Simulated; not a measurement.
# Ta3Ru: symmetry broken, then relaxed, part 2 of 4

The task, for Ta3Ru: break the symmetry and see whether a relaxation comes back and disturb the structure and relax it again.

DFT LDA, scalar-relativistic, plane waves, PAW. Earlier steps stand in the parts before.

**8. Relaxing from there**

Input file input.yaml:

```yaml
crystal:
  lattice:
    - [0.0, -3.1721138539, -3.1721138539]
    - [0.0, 3.1721138539, -3.1721138539]
    - [6.3442277078, 0.0, 0.0]
  atoms:
    - { symbol: Ta, position: [-0.0716025488, 0.5634726564, 0.7617252788] }
    - { symbol: Ta, position: [0.5716025488, -0.0634726564, 0.2382747212] }
    - { symbol: Ta, position: [-0.0813452715, 0.4955490108, 0.2095820153] }
    - { symbol: Ta, position: [0.5813452715, 0.0044509892, 0.7904179847] }
    - { symbol: Ta, position: [0.4160143923, 0.4570198139, 0.070211229] }
    - { symbol: Ta, position: [0.0839856077, 0.0429801861, 0.429788771] }
    - { symbol: Ru, position: [0.4675999934, 0.5440374199, 0.4746754888] }
    - { symbol: Ru, position: [0.0324000066, -0.0440374199, 0.0253245112] }
basis:
  ecutwfc: 420
kpoints:
  mp_grid: { grid: [8, 8, 6] }
hamiltonian:
  xc: lda
scf:
  occupations: { method: gaussian, width: 0.15 }
output:
  forces: true
  stress: true
  eigenvalues: true
relax:
  adjacent_minimum: "off"
  f_tol: 0.01
  max_steps: 80
  cell: { stress_tol: 0.1 }
```

Run with:

```bash
$ dft run input.yaml --threads 2 --pin off --max-ram 5120MiB --backend cpu --events-out ev --progress --plain --runs-dir out
```

Standard output:

```text
Warning: RAYON_NUM_THREADS=2 ignored (pool sized by the plan → 2); use --threads N
Engine: dft, aarch64-unknown-linux-gnu
Pseudopotentials: kind: paw
Pseudopotential: Ta, paw, valence charge 13, recommended cutoff 420 eV (normal), Ta.paw
Pseudopotential: Ru, paw, valence charge 16, recommended cutoff 420 eV (normal), Ru.paw
Functional definition: SPW92
  exchange = slater_x
  correlation = pw_c
Crystal: 8 atoms, lattice volume = 127.675 Å³
Basis set: ecut = 420 eV, 2477 PW (Γ)
Bands: 66, of which v1, the nominal top of the filled ones, is band 55 counted from 1 (54 counted from 0)
Symmetry: 1 space group operations
Space group: P1 (ITA 1), of the structure as read, at distance tolerance 5.0e-5 Å
k-points: 196 of 384 (time reversal used)
Non-local potential: Ta, projectors of the file, l = 0: 3, l = 1: 2, l = 2: 2, l = 3: 1
Non-local potential: Ru, projectors of the file, l = 0: 3, l = 1: 2, l = 2: 2, l = 3: 1
PAW form: soft (Blöchl's): semilocal exchange-correlation on the pseudo side does not see the compensation charge
PAW frozen core: Ta, regenerated for the run's functional, and the local potential with it (the file was generated under x = pbe(κ = 0.804, μ = 0.2195149727645171), c = pbe(β = 0.06672455060314922))
PAW frozen core: Ru, regenerated for the run's functional, and the local potential with it (the file was generated under x = pbe(κ = 0.804, μ = 0.2195149727645171), c = pbe(β = 0.06672455060314922))
PAW one-centre angular grid: Ta, 590 points (default); XC on 64 Gauss nodes
PAW one-centre angular grid: Ru, 590 points (default); XC on 64 Gauss nodes
Initial density: superposition of atomic densities (neutral atoms: chi_scale 0, normalization atom), corrected by the library's trained network
Initial wavefunctions: pseudopotential atomic-orbital guess
Functional: x = slater, c = lda
SCF iter   1: F=—  HF=-69605.890842 eV  |F-HF|=—  |Δ(HF+E_count)|=         —  Δρ=1.20e-2  dr2=2.19e-1  ethr=1.77e-3  ⟨swp⟩=4.1  Hψ=42856  notcnv=0
preconditioner: auto → Kerker (q_TF=auto, 2.661 Å⁻¹)  [metal: Δε(μ)=0.001 eV  Ē_g=4.562 eV  σ=0.150 eV  W_gap=0.00  n_scr=36 (ndim 8)  ℏωp=22.3 eV  f_vac=0.000  D(μ)=8.62/eV (n_scr^D=98)]
SCF iter   2: F=—  HF=-69605.863708 eV  |F-HF|=—  |Δ(HF+E_count)|=   2.71e-2  Δρ=6.55e-3  dr2=7.10e-2  ethr=1.99e-4  ⟨swp⟩=1.0  Hψ=14896  notcnv=0
SCF iter   3: F=—  HF=-69605.849872 eV  |F-HF|=—  |Δ(HF+E_count)|=   1.38e-2  Δρ=9.17e-4  dr2=1.50e-3  ethr=6.45e-5  ⟨swp⟩=2.2  Hψ=15104  notcnv=0
SCF iter   4: F=—  HF=-69605.849537 eV  |F-HF|=—  |Δ(HF+E_count)|=   3.35e-4  Δρ=1.98e-4  dr2=5.68e-5  ethr=1.36e-6  ⟨swp⟩=2.0  Hψ=16999  notcnv=0
SCF iter   5: F=—  HF=-69605.849527 eV  |F-HF|=—  |Δ(HF+E_count)|=   9.60e-6  Δρ=4.45e-5  dr2=3.08e-6  ethr=5.16e-8  ⟨swp⟩=2.0  Hψ=22751  notcnv=0
SCF iter   6: F=—  HF=-69605.849527 eV  |F-HF|=—  |Δ(HF+E_count)|=   6.40e-7  Δρ=1.04e-5  dr2=1.89e-7  ethr=2.80e-9  ⟨swp⟩=2.0  Hψ=17837  notcnv=0
SCF iter   7: F=-69605.849526 eV  HF=-69605.849526 eV  |F-HF|=5.75e-9  |Δ(HF+E_count)|=   3.27e-8  Δρ=2.63e-6  dr2=1.03e-8  ethr=9.09e-11  ⟨swp⟩=10.1  Hψ=48145  notcnv=0
SCF 1 converged in 7 iterations: F = -69605.849526 eV  dr2 = 1.03e-8
relax step   1: F+E_penalty+E_count = -69605.84952648 eV  Δ(F+E_penalty+E_count) = +0.000e0 eV  max|allowed force component| = 5.129e0 eV/Å  Δτ_max = 0.0000 Å  P = +28.011 GPa  Ω = 127.675 Å³  (7 SCF iters, dr2 threshold 1.00e-7 eV, accepted)
Crystal: 8 atoms, lattice volume = 135.549 Å³
Basis set: ecut = 420 eV, 2661 PW (Γ)
Initial density: handed on by an earlier stage of this run
Initial wavefunctions: those handed on with the density
SCF iter   1: F=—  HF=-69610.471867 eV  |F-HF|=—  |Δ(HF+E_count)|=         —  Δρ=3.78e-2  dr2=8.36e0  ethr=3.10e-3  ⟨swp⟩=8.4  Hψ=48558  notcnv=0
preconditioner: auto → Kerker (q_TF=auto, 2.635 Å⁻¹)  [metal: Δε(μ)=0.008 eV  Ē_g=4.227 eV  σ=0.150 eV  W_gap=0.03  n_scr=36 (ndim 8)  ℏωp=21.6 eV  f_vac=0.000  D(μ)=7.80/eV (n_scr^D=80)]
SCF iter   2: F=—  HF=-69609.862101 eV  |F-HF|=—  |Δ(HF+E_count)|=   6.10e-1  Δρ=1.95e-2  dr2=2.38e0  ethr=3.10e-3  ⟨swp⟩=1.0  Hψ=14899  notcnv=0  defer=9
SCF iter   3: F=—  HF=-69609.596316 eV  |F-HF|=—  |Δ(HF+E_count)|=   2.66e-1  Δρ=2.79e-3  dr2=2.64e-2  ethr=2.16e-3  ⟨swp⟩=2.5  Hψ=15598  notcnv=0  defer=312
SCF iter   4: F=—  HF=-69609.592222 eV  |F-HF|=—  |Δ(HF+E_count)|=   4.09e-3  Δρ=6.74e-4  dr2=1.44e-3  ethr=2.40e-5  ⟨swp⟩=2.0  Hψ=17173  notcnv=0  defer=320
SCF iter   5: F=—  HF=-69609.591948 eV  |F-HF|=—  |Δ(HF+E_count)|=   2.74e-4  Δρ=1.68e-4  dr2=5.57e-5  ethr=1.31e-6  ⟨swp⟩=2.0  Hψ=23259  notcnv=0  defer=320
SCF iter   6: F=—  HF=-69609.591937 eV  |F-HF|=—  |Δ(HF+E_count)|=   1.11e-5  Δρ=3.53e-5  dr2=1.79e-6  ethr=5.06e-8  ⟨swp⟩=2.0  Hψ=17339  notcnv=0  defer=426
SCF iter   7: F=-69609.591937 eV  HF=-69609.591937 eV  |F-HF|=5.94e-8  |Δ(HF+E_count)|=   2.63e-7  Δρ=9.02e-6  dr2=1.16e-7  ethr=7.27e-10  ⟨swp⟩=11.7  Hψ=53359  notcnv=0
SCF 2 converged in 7 iterations: F = -69609.591937 eV  dr2 = 1.16e-7
relax step   2: F+E_penalty+E_count = -69609.59193706 eV  Δ(F+E_penalty+E_count) = -3.742e0 eV  max|allowed force component| = 3.094e0 eV/Å  Δτ_max = 0.1948 Å  P = -0.782 GPa  Ω = 135.549 Å³  energy of the carried Pulay correction = -2.316e-3 eV  (7 SCF iters, dr2 threshold 8.00e-7 eV, accepted)
Crystal: 8 atoms, lattice volume = 131.265 Å³
Basis set: ecut = 420 eV, 2559 PW (Γ)
SCF iter   1: F=—  HF=-69612.017932 eV  |F-HF|=—  |Δ(HF+E_count)|=         —  Δρ=3.40e-2  dr2=5.07e0  ethr=3.10e-3  ⟨swp⟩=8.4  Hψ=56480  notcnv=0
preconditioner: auto → Kerker (q_TF=auto, 2.649 Å⁻¹)  [metal: Δε(μ)=0.001 eV  Ē_g=4.301 eV  σ=0.150 eV  W_gap=0.00  n_scr=36 (ndim 8)  ℏωp=22.0 eV  f_vac=0.000  D(μ)=6.09/eV (n_scr^D=48)]
SCF iter   2: F=—  HF=-69611.618688 eV  |F-HF|=—  |Δ(HF+E_count)|=   3.99e-1  Δρ=1.69e-2  dr2=1.37e0  ethr=3.10e-3  ⟨swp⟩=1.0  Hψ=14896  notcnv=0  defer=5
SCF iter   3: F=—  HF=-69611.464878 eV  |F-HF|=—  |Δ(HF+E_count)|=   1.54e-1  Δρ=2.34e-3  dr2=1.63e-2  ethr=1.24e-3  ⟨swp⟩=2.1  Hψ=15578  notcnv=0  defer=90
SCF iter   4: F=—  HF=-69611.461636 eV  |F-HF|=—  |Δ(HF+E_count)|=   3.24e-3  Δρ=5.31e-4  dr2=1.16e-3  ethr=1.48e-5  ⟨swp⟩=2.0  Hψ=17026  notcnv=0  defer=90
SCF iter   5: F=—  HF=-69611.461430 eV  |F-HF|=—  |Δ(HF+E_count)|=   2.05e-4  Δρ=1.63e-4  dr2=5.77e-5  ethr=1.06e-6  ⟨swp⟩=2.0  Hψ=17006  notcnv=0  defer=90
SCF iter   6: F=—  HF=-69611.461424 eV  |F-HF|=—  |Δ(HF+E_count)|=   6.11e-6  Δρ=4.19e-5  dr2=2.38e-6  ethr=5.24e-8  ⟨swp⟩=2.0  Hψ=23682  notcnv=0  defer=448
SCF iter   7: F=-69611.461423 eV  HF=-69611.461424 eV  |F-HF|=1.06e-7  |Δ(HF+E_count)|=   3.82e-7  Δρ=9.58e-6  dr2=1.52e-7  ethr=7.27e-10  ⟨swp⟩=11.1  Hψ=58991  notcnv=0
SCF 3 converged in 7 iterations: F = -69611.461423 eV  dr2 = 1.52e-7
relax step   3: F+E_penalty+E_count = -69611.46142347 eV  Δ(F+E_penalty+E_count) = -1.869e0 eV  max|allowed force component| = 1.648e0 eV/Å  Δτ_max = 0.1989 Å  P = +0.069 GPa  Ω = 131.265 Å³  energy of the carried Pulay correction = -1.074e-3 eV  (7 SCF iters, dr2 threshold 8.00e-7 eV, accepted)
[... 12 lines left out ...]
relax step   4: F+E_penalty+E_count = -69612.66796182 eV  Δ(F+E_penalty+E_count) = -1.207e0 eV  max|allowed force component| = 2.044e0 eV/Å  Δτ_max = 0.1924 Å  P = +1.166 GPa  Ω = 129.041 Å³  energy of the carried Pulay correction = -4.119e-4 eV  (7 SCF iters, dr2 threshold 8.00e-7 eV, accepted)
[... 12 lines left out ...]
relax step   5: F+E_penalty+E_count = -69613.89926501 eV  Δ(F+E_penalty+E_count) = -1.231e0 eV  max|allowed force component| = 4.717e-1 eV/Å  Δτ_max = 0.2000 Å  P = +0.430 GPa  Ω = 127.741 Å³  energy of the carried Pulay correction = -1.983e-5 eV  (7 SCF iters, dr2 threshold 8.00e-7 eV, accepted)
[... 11 lines left out ...]
relax step   6: F+E_penalty+E_count = -69614.04352504 eV  Δ(F+E_penalty+E_count) = -1.443e-1 eV  max|allowed force component| = 9.381e-3 eV/Å  Δτ_max = 0.0454 Å  P = +0.190 GPa  Ω = 127.641 Å³  energy of the carried Pulay correction = +1.034e-5 eV  (6 SCF iters, dr2 threshold 8.00e-7 eV, accepted)
[... 11 lines left out ...]
relax step   7: F+E_penalty+E_count = -69614.05122825 eV  Δ(F+E_penalty+E_count) = -7.703e-3 eV  max|allowed force component| = 3.806e-3 eV/Å  Δτ_max = 0.0022 Å  P = +0.015 GPa  Ω = 127.714 Å³  energy of the carried Pulay correction = -1.177e-5 eV  (6 SCF iters, dr2 threshold 8.00e-7 eV, accepted)
[... 12 lines left out ...]
relax step   8: F+E_penalty+E_count = -69614.05130077 eV  Δ(F+E_penalty+E_count) = -7.252e-5 eV  max|allowed force component| = 2.337e-4 eV/Å  Δτ_max = 0.0004 Å  P = -0.001 GPa  Ω = 127.722 Å³  energy of the carried Pulay correction = -1.409e-5 eV  (6 SCF iters, dr2 threshold 4.87e-8 eV, accepted)
Initial wavefunctions: pseudopotential atomic-orbital guess (no wavefunctions were taken with the density)
iter 1 solved again at ethr=1.05e-7 eV; its pass at ethr=3.10e-3 eV (dr2=1.15e-4 eV) is discarded
SCF iter   1: F=—  HF=-69614.051320 eV  |F-HF|=—  |Δ(HF+E_count)|=         —  Δρ=1.04e-6  dr2=2.83e-10  ethr=1.05e-7  ⟨swp⟩=3.9  Hψ=79678  notcnv=0
eigensolver tolerance schedule: the retry pair's looser diagonalisation over-reported the residual by 405754.81 of it (diagonalisation noise at an unbounded share of the residual, at the tolerance the schedule requests for it); recorded, not acted on — ethr = c·dr2/N_el stays at c = 1.0e-1
preconditioner: auto → Kerker (q_TF=auto, 2.661 Å⁻¹)  [metal: Δε(μ)=0.045 eV  Ē_g=4.650 eV  σ=0.150 eV  W_gap=0.17  n_scr=36 (ndim 8)  ℏωp=22.3 eV  f_vac=0.000  D(μ)=4.24/eV (n_scr^D=36)]
SCF iter   2: F=—  HF=-69614.051317 eV  |F-HF|=—  |Δ(HF+E_count)|=   2.97e-6  Δρ=4.44e-7  dr2=5.22e-11  ethr=1.00e-12  ⟨swp⟩=4.0  Hψ=35539  notcnv=0
iter 3 did not close the SCF: its close was put off for the readings that it lacked (scf_convergence_deferred on its scf_iter line)
SCF iter   3: F=-69614.051317 eV  HF=-69614.051317 eV  |F-HF|=0.00e0  |Δ(HF+E_count)|=  1.46e-11  Δρ=2.62e-7  dr2=1.74e-11  ethr=1.00e-12  ⟨swp⟩=1.0  Hψ=12936  notcnv=0
iter 4 did not close the SCF: its close was put off for the readings that it lacked (scf_convergence_deferred on its scf_iter line)
SCF iter   4: F=-69614.051317 eV  HF=-69614.051317 eV  |F-HF|=1.46e-11  |Δ(HF+E_count)|=    0.00e0  Δρ=1.30e-8  dr2=1.50e-13  ethr=1.00e-12  ⟨swp⟩=1.0  Hψ=12936  notcnv=0
iter 5 did not close the SCF: its close was put off for the readings that it lacked (scf_convergence_deferred on its scf_iter line)
SCF iter   5: F=-69614.051317 eV  HF=-69614.051317 eV  |F-HF|=0.00e0  |Δ(HF+E_count)|=    0.00e0  Δρ=5.52e-9  dr2=3.21e-14  ethr=1.00e-12  ⟨swp⟩=1.0  Hψ=12936  notcnv=0
iter 6 did not close the SCF: its close was put off for the readings that it lacked (scf_convergence_deferred on its scf_iter line)
SCF iter   6: F=-69614.051317 eV  HF=-69614.051317 eV  |F-HF|=1.46e-11  |Δ(HF+E_count)|=    0.00e0  Δρ=2.17e-9  dr2=3.62e-15  ethr=1.00e-12  ⟨swp⟩=1.0  Hψ=12936  notcnv=0
SCF iter   7: F=-69614.051317 eV  HF=-69614.051317 eV  |F-HF|=1.46e-11  |Δ(HF+E_count)|=  2.91e-11  Δρ=1.17e-9  dr2=1.01e-15  ethr=1.00e-12  ⟨swp⟩=1.6  Hψ=27333  notcnv=0
SCF 9 converged in 7 iterations: F = -69614.051317 eV  dr2 = 1.01e-15
relax step   9: F+E_penalty+E_count = -69614.05131676 eV  Δ(F+E_penalty+E_count) = -1.599e-5 eV  max|allowed force component| = 2.339e-4 eV/Å  Δτ_max = 0.0000 Å  P = -0.006 GPa  Ω = 127.722 Å³  stress off target by 8.59e-3 GPa  SCF on the basis re-selected at this cell (its energy is not comparable with the rows above)  (7 SCF iters)
basis re-selected at this cell: Δ(F+E_penalty+E_count) = -1.599e-5 eV, ΔP = -0.005 GPa vs the last step (what re-selecting the basis moved, of the pressure what is left beyond the Pulay correction that the steps carried, after the strain that the cell walked since its last selection, with what the two solves' SCF thresholds leave and, on support functions, any second-order correction that the steps lacked; it is no measure of the basis error at this ecutwfc). This SCF's stress stands 8.59e-3 GPa from its target on what of the cell is left free (relax.cell.stress_tol is 1.00e-1 GPa) and its largest allowed force component is 2.34e-4 eV/Å (relax.f_tol is 1.00e-2 eV/Å): within both
SCF converged after 7 iterations
Free energy (F): -69614.051317 eV
Harris-Foulkes:  -69614.051317 eV  (|F-HF|=1.46e-11)
Internal energy: -69614.003624 eV  (E = F + TS)
E sigma→0 (E₀):  -69614.027471 eV
Entropy (-TS):   -0.047692 eV (-5.962 meV/atom)
Fermi energy:    20.794259 eV
--- Per-component energies (eV) ---
  E_band       = -665.166271
  E_kinetic    = 3240.541037
  E_local      = -5877.146212  (includes V_loc(G=0)·N_el)
  E_nonlocal   = 823.536849
  E_hartree    = 2009.273615
  E_xc         = -1686.168503
  E_vxc        = -1709.999750  (∫ρ·V_xc dr)
  E_paw        = -55578.439163  (= ΣΔE_a)
  E_vpaw       = -1160.645929  (= ΣTr[D̂ρ^β])
  E_aug_tail   = 0.000500  (compensation charges beyond the density's cutoff)
  E_ewald      = -12548.298535
  E_core_change = 2.696787  (= ΣΔE_core)
  E_smearing   = -0.047692  (= −TS)
  E_closure    = -0.000000  (closes the sum)
  Σ components = -69614.051317   (vs F -69614.051317, Δ=0.00e0)
--- Forces (eV/Å), atoms counted from 1 ---
  atom   1  Ta    -0.00007452     0.00009478     0.00013480
  atom   2  Ta    -0.00001266     0.00006426    -0.00007919
  atom   3  Ta    -0.00001672     0.00007699     0.00008823
  atom   4  Ta     0.00009735    -0.00001757     0.00002636
  atom   5  Ta     0.00009686     0.00015178    -0.00005210
  atom   6  Ta    -0.00007639    -0.00023387    -0.00000816
  atom   7  Ru    -0.00004150    -0.00022988     0.00000025
  atom   8  Ru     0.00002759     0.00009352    -0.00011019
  max |Σ_I F_I| component: 1.39e-9 eV/Å
--- Stress (GPa, compression-positive) ---
       -0.005449       0.000347      -0.001743
        0.000347      -0.004464      -0.001550
       -0.001743      -0.001550      -0.007170
  P = ⅓ Tr σ = -0.0057 GPa (-0.057 kbar)
--- Band table (eV; the first three rows and the last of 196) ---
  k-point 0: bands = ["-51.8537", "-51.8527", "-46.5907", "-46.5583", "-46.5443", "-46.5303", "-45.9295", "-45.9071", "-21.9215", "-21.9215", "-21.9167", "-21.9154", "-21.9153", "-21.9108", "-13.6117", "-13.6116", "-13.3390", "-13.2775", "-13.2772", "-13.2772", "-13.2580", "-13.2579", "-13.2561", "-12.9890", "-12.9890", "-12.9508", "-12.6053", "-12.3321", "-12.3315", "-12.3315", "-12.2348", "-12.2348", "12.4620", "15.3784", "15.5250", "15.7049", "15.7066", "16.5724", "16.8672", "17.6746", "17.6747", "17.9672", "18.0040", "18.0040", "18.0077", "18.9001", "18.9003", "18.9034", "19.1600", "20.5412", "20.5413", "20.5843", "20.5896", "20.5899", "21.2014", "21.5892", "21.5893", "21.7236", "21.8093", "21.8111", "22.5833", "22.5835", "23.6642", "23.9087", "24.6355", "25.4756"]
  k-point 1: bands = ["-51.8536", "-51.8528", "-46.5886", "-46.5605", "-46.5434", "-46.5312", "-45.9280", "-45.9085", "-21.9211", "-21.9211", "-21.9162", "-21.9158", "-21.9158", "-21.9111", "-13.6000", "-13.6000", "-13.3556", "-13.3556", "-13.3312", "-13.2599", "-13.2562", "-13.1837", "-13.1837", "-12.9961", "-12.9961", "-12.9733", "-12.5904", "-12.3533", "-12.3253", "-12.3252", "-12.2414", "-12.2414", "12.6299", "15.5424", "15.6102", "15.7873", "15.8388", "15.9209", "17.1996", "17.5729", "17.6686", "17.6687", "17.8372", "17.9080", "17.9080", "18.5672", "19.1072", "19.1074", "19.6076", "20.3951", "20.3952", "20.5522", "20.6118", "20.6120", "21.1077", "21.7321", "21.8397", "21.8954", "21.8955", "21.9040", "22.3245", "22.3247", "23.7299", "23.9362", "24.8507", "25.2877"]
  k-point 2: bands = ["-51.8534", "-51.8529", "-46.5828", "-46.5666", "-46.5408", "-46.5338", "-45.9237", "-45.9125", "-21.9200", "-21.9200", "-21.9169", "-21.9169", "-21.9149", "-21.9120", "-13.5657", "-13.5657", "-13.4388", "-13.4388", "-13.3120", "-13.2714", "-13.1975", "-13.1121", "-13.1120", "-13.0342", "-13.0181", "-13.0180", "-12.5469", "-12.4095", "-12.3080", "-12.3079", "-12.2595", "-12.2594", "13.1168", "14.8075", "16.0032", "16.0320", "16.1884", "16.1991", "16.9628", "17.1474", "17.3449", "17.6628", "17.6628", "17.7675", "17.7676", "17.8015", "19.5269", "19.5270", "20.1575", "20.1576", "20.3478", "20.5480", "20.7324", "20.7325", "20.8898", "21.4771", "21.6968", "21.6970", "22.0545", "22.0652", "22.6397", "22.6399", "23.9404", "24.0996", "24.7193", "24.7195"]
  k-point 195: bands = ["-51.8527", "-51.8527", "-46.5513", "-46.5513", "-46.5513", "-46.5513", "-45.9295", "-45.9295", "-21.9222", "-21.9222", "-21.9154", "-21.9154", "-21.9154", "-21.9154", "-13.6489", "-13.6489", "-13.3633", "-13.3633", "-13.3633", "-13.3633", "-13.2955", "-13.2955", "-12.9724", "-12.9724", "-12.9695", "-12.9695", "-12.3577", "-12.3577", "-12.3576", "-12.3576", "-12.2431", "-12.2431", "16.0311", "16.0311", "16.0311", "16.0311", "16.0852", "16.0852", "16.4514", "16.4514", "18.0165", "18.0165", "18.5045", "18.5045", "18.7307", "18.7307", "18.7308", "18.7309", "19.6958", "19.6958", "19.8140", "19.8140", "19.9513", "19.9513", "19.9514", "19.9514", "21.2774", "21.2774", "22.3273", "22.3273", "22.3274", "22.3275", "23.1292", "23.1292", "24.9762", "24.9762"]
--- Relaxed structure (8 steps of the walk, 8 accepted, 1 SCFs on fresh bases) ---
  F+E_penalty+E_count = -69614.05131676 eV   max|allowed force component| = 2.339e-4 eV/Å   (the final SCF, on the basis selected at the relaxed cell)
  cell:  # Å, volume = 127.7216 Å³
    - [-2.552577072352585e-5, -3.1732083927904706, -3.173243906615165]
    - [-3.7925326135705844e-5, 3.1731518274176804, -3.173187341242375]
    - [6.342201149246526, -1.2399555412179997e-5, 6.34510968592317e-5]
  atoms:
    - { symbol: Ta, position: [2.585294895829371e-6, 0.5000020667287719, 0.7500012848718516] }
    - { symbol: Ta, position: [0.49999855309544017, -2.0236074498303225e-6, 0.2500001727495245] }
    - { symbol: Ta, position: [2.1340866689090188e-6, 0.4999996352107749, 0.2500000486038773] }
    - { symbol: Ta, position: [0.49999989255464555, -6.064045321441114e-8, 0.7499985005579359] }
    - { symbol: Ta, position: [0.5000028293079468, 0.4999962861536415, -6.848056236463695e-7] }
    - { symbol: Ta, position: [-3.4522652589667656e-6, 3.822995145729806e-6, 0.5000005364338588] }
    - { symbol: Ru, position: [0.4999965665029179, 0.5000041585922926, 0.5000003190054871] }
    - { symbol: Ru, position: [8.914227433451925e-7, -3.88543272374891e-6, -1.774169113979486e-7] }
```

Run time: 13 min. Hardware: 2 threads of Arm Neoverse V2, shared host; peak memory 1.2 GiB.

Relaxation path:

| step | energy from step 1 (eV/cell) | largest force component (eV/Å) | pressure (GPa) | volume (Å³) |
| --- | --- | --- | --- | --- |
| 1 | 0.0000 | 5.1285 | 28.01 | 127.68 |
| 2 | -3.7424 | 3.0936 | -0.78 | 135.55 |
| 3 | -5.6119 | 1.6476 | 0.07 | 131.27 |
| 4 | -6.8184 | 2.0438 | 1.17 | 129.04 |
| 5 | -8.0497 | 0.4717 | 0.43 | 127.74 |
| 6 | -8.1940 | 0.0094 | 0.19 | 127.64 |
| 7 | -8.2017 | 0.0038 | 0.01 | 127.71 |
| 8 | -8.2018 | 0.0002 | 0.00 | 127.72 |
| 9 | -8.2018 | 0.0002 | -0.01 | 127.72 |

Step 1 is the start. Step 9 repeats the geometry before it on a plane-wave basis chosen anew for that cell, so its energy need not be comparable with the rows above.

|  | before | after | change |
| --- | --- | --- | --- |
| a (Å) | 4.486 | 4.488 | 0.0 % |
| b (Å) | 4.486 | 4.488 | 0.0 % |
| c (Å) | 6.344 | 6.342 | 0.0 % |
| volume (Å³/atom) | 15.96 | 15.97 | 0.0 % |
| shortest distance (Å) | 2.359 | 2.747 | +16.4 % |
| space group (0.01 Å) | P1 | Fm-3m | changed |

[end of part 2 of 4]
